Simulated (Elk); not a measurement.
Sc in Elk: convergence with lmaxo

Crystal: Sc.

```
CELL_PARAMETERS angstrom
3.30900 0.00000 0.00000
-1.65450 2.86568 0.00000
0.00000 0.00000 5.27330
ATOMIC_POSITIONS crystal
Sc 0.62044 0.36031 0.73199
Sc 0.34135 0.67476 0.23403
```


The cell isn't the ideal one: atoms moved at random, drawn with an rms of 0.15 Å.

- Program: Elk 11.2.3 (patched build)
- Task: convergence study
- Functional: PBE
- Potentials or basis: APW+lo
- rgkmax: 8
- k mesh: 7 × 7 × 4
- Occupations: fermi-dirac, width 0.05 eV
- Spin: no spin polarisation

These are the settings of the first run; the series varies lmaxo, with any setting tied to it.

Hardware: 4 threads of Arm Neoverse V1 (shared host).

| lmaxo | energy less the tightest run, at zero smearing (meV/atom) | SCF cycles | CPU time (s) | peak memory (GiB) |
| --- | --- | --- | --- | --- |
| 3 | -0.64 | 15 | 36 | 0.08 |
| 4 | -0.12 | 16 | 41 | 0.08 |
| 5 | -0.23 | 16 | 46 | 0.09 |
| 6 | -0.06 | 16 | 52 | 0.1 |
| 7 | -0.02 | 16 | 62 | 0.11 |
| 8 | -0.01 | 16 | 74 | 0.12 |
| 10 | -0.01 | 16 | 110 | 0.15 |
| 12 | 0.00 | 16 | 180 | 0.22 |

Against the tightest run, the energy stays within 1 meV/atom from 3 on. The tightest run that finished is the yardstick and may itself not be fully converged.
